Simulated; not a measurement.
# LiGa3 (Pm-3m): frozen displacement of one atom in Python

Wanted for LiGa3 (Pm-3m): a frozen displacement of one atom.

Program: the Python package of the program. Level of theory: DFT LDA, plane waves, PAW. These are calculated values, not measurements.

## (1) The structure

The structure is cubic, space group Pm-3m (No. 221). Conventional cell: a = 4.072 Å, b = 4.072 Å, c = 4.072 Å, α = 90.00°, β = 90.00°, γ = 90.00°. Li (site symmetry m-3m) has 12 Ga at 2.88 Å as nearest neighbours. Ga (site symmetry 4/mmm) has 4 Li at 2.88 Å and 8 Ga at 2.88 Å as nearest neighbours.

No structure file is read: the coordinates are typed or built in the script.

## (2) Script

The input, liga3_push.py:

```python
# -*- coding: utf-8 -*-
"""Frozen displacement of one atom in LiGa3."""

import dft as az
import numpy as np

lattice = az.Lattice.of(
    (4.071548, 0.0, 0.0),
    (0.0, 4.071548, 0.0),
    (0.0, 0.0, 4.071548),
)
sites = [
    ("Li", (0.0, 0.0, 0.0)),
    ("Ga", (0.5, 0.0, 0.5)),
    ("Ga", (0.0, 0.5, 0.5)),
    ("Ga", (0.5, 0.5, 0.0)),
]
xtal = az.Crystal(lattice=lattice)
for symbol, position in sites:
    xtal = xtal.atom(symbol, position)

inverse = np.linalg.inv(np.array(xtal.lattice.vectors))
home = np.array(xtal.sites[0].position)
values = np.linspace(-0.02, 0.02, 5)
energies, pulls = [], []
for shift in values:
    moved = xtal.move(0, to=home + shift * inverse[1])
    model = (
        moved.calculation()
        .functional("lda")
        .pseudopotentials("paw")
        .basis(21 * az.Ha)
        .kpoints(5, 5, 5, center="gamma")
        .occupations("Fermi-Dirac", width=0.15)
        .forces()
    )
    r = model.run(threads=1).report
    energies.append(r["free_energy_ev"])
    pulls.append(r["forces_ev_ang"][0][1])

# the force is minus the slope of the free energy
print("shift (A)   dE (eV)   force along y (eV/A)")
for shift, e, f in zip(values, energies, pulls):
    print(f"{shift:8.3f} {e - energies[2]:10.5f} {f:12.4f}")
print(f"stiffness from energies {2 * np.polyfit(values, energies, 2)[0]:.3f}, from forces {-np.polyfit(values, pulls, 1)[0]:.3f} eV/A^2")
```

## (3) What the engine is handed

The package turns the script's settings into the engine's input (first run):

```yaml
crystal:
  lattice:
    - [4.071548, 0.0, 0.0]
    - [0.0, 4.071548, 0.0]
    - [0.0, 0.0, 4.071548]
  atoms:
    - { symbol: Li, position: [0.0, -0.004912136612413755, 0.0] }
    - { symbol: Ga, position: [0.5, 0.0, 0.5] }
    - { symbol: Ga, position: [0.0, 0.5, 0.5] }
    - { symbol: Ga, position: [0.5, 0.5, 0.0] }
basis:
  ecutwfc: 571.4391111657479
kpoints:
  mp_grid:
    grid: [5, 5, 5]
    shift: [0.0, 0.0, 0.0]
hamiltonian:
  xc: lda
  pseudopotentials:
    kind: paw
scf:
  occupations:
    method: fermi_dirac
    width: 0.15
output:
  forces: true
```

## (4) Launch

Started as:

```
> python liga3_push.py
```

The program printed:

```text
shift (A)   dE (eV)   force along y (eV/A)
  -0.020    0.00036       0.0361
  -0.010    0.00009       0.0180
   0.000    0.00000       0.0000
   0.010    0.00009      -0.0180
   0.020    0.00036      -0.0361
stiffness from energies 1.804, from forces 1.804 eV/A^2
```

Run time: 11 s. Hardware: 1 thread of Intel Xeon Platinum 8488C (Sapphire Rapids), shared host; peak memory 0.43 GiB.

## (5) Inputs of later runs

The engine's inputs for some of the other runs:

Run 3, against run 1:

```diff
@@ -7 +7 @@
-    - { symbol: Li, position: [0.0, -0.004912136612413755, 0.0] }
+    - { symbol: Li, position: [0.0, 0.0, 0.0] }
```

Run 4, against run 1:

```diff
@@ -7 +7 @@
-    - { symbol: Li, position: [0.0, -0.004912136612413755, 0.0] }
+    - { symbol: Li, position: [0.0, 0.002456068306206877, 0.0] }
```

Run 5, against run 1:

```diff
@@ -7 +7 @@
-    - { symbol: Li, position: [0.0, -0.004912136612413755, 0.0] }
+    - { symbol: Li, position: [0.0, 0.004912136612413755, 0.0] }
```

## (6) Run by run

One row for each of the 5 runs:

```
run  shift of atom 1 from run 1 (Å)  energy from run 3 (meV/atom)  SCF cycles  CPU time (s)
  1                           0.000                          0.09           7           2.2
  2                           0.010                          0.02           7           2.4
  3                           0.020                          0.00           7          0.87
  4                           0.030                          0.02           7           2.3
  5                           0.040                          0.09           7           2.2
```

Energies are free energies F = E - TS of the smeared occupations. 

## (7) Summary of results

| quantity | value |
| --- | --- |
| runs compared | 5 |
| range of energy | 0.09 meV/atom |
| lowest point, shift of atom 1 from run 1 (Å) | 0.020 |

What this shows: The curvature of the energy gives 1.804 eV/Å² and the slope of the force 1.804 eV/Å², a positive curvature. The mesh is modest for a metal, so energies can be off by several to tens of meV an atom and pressures by half a GPa or more; differences at equal mesh fare better. In a metal a curvature from energy changes of a few meV or less hangs on mesh and smearing, in size and even in sign. The structure comes from a database of computed cells and needn't be a stable or known phase. All periodic images of the atom move with it, so the curvature is one diagonal element of the zone-centre force constants and no normal mode; a positive value doesn't exclude soft modes in which several atoms move.
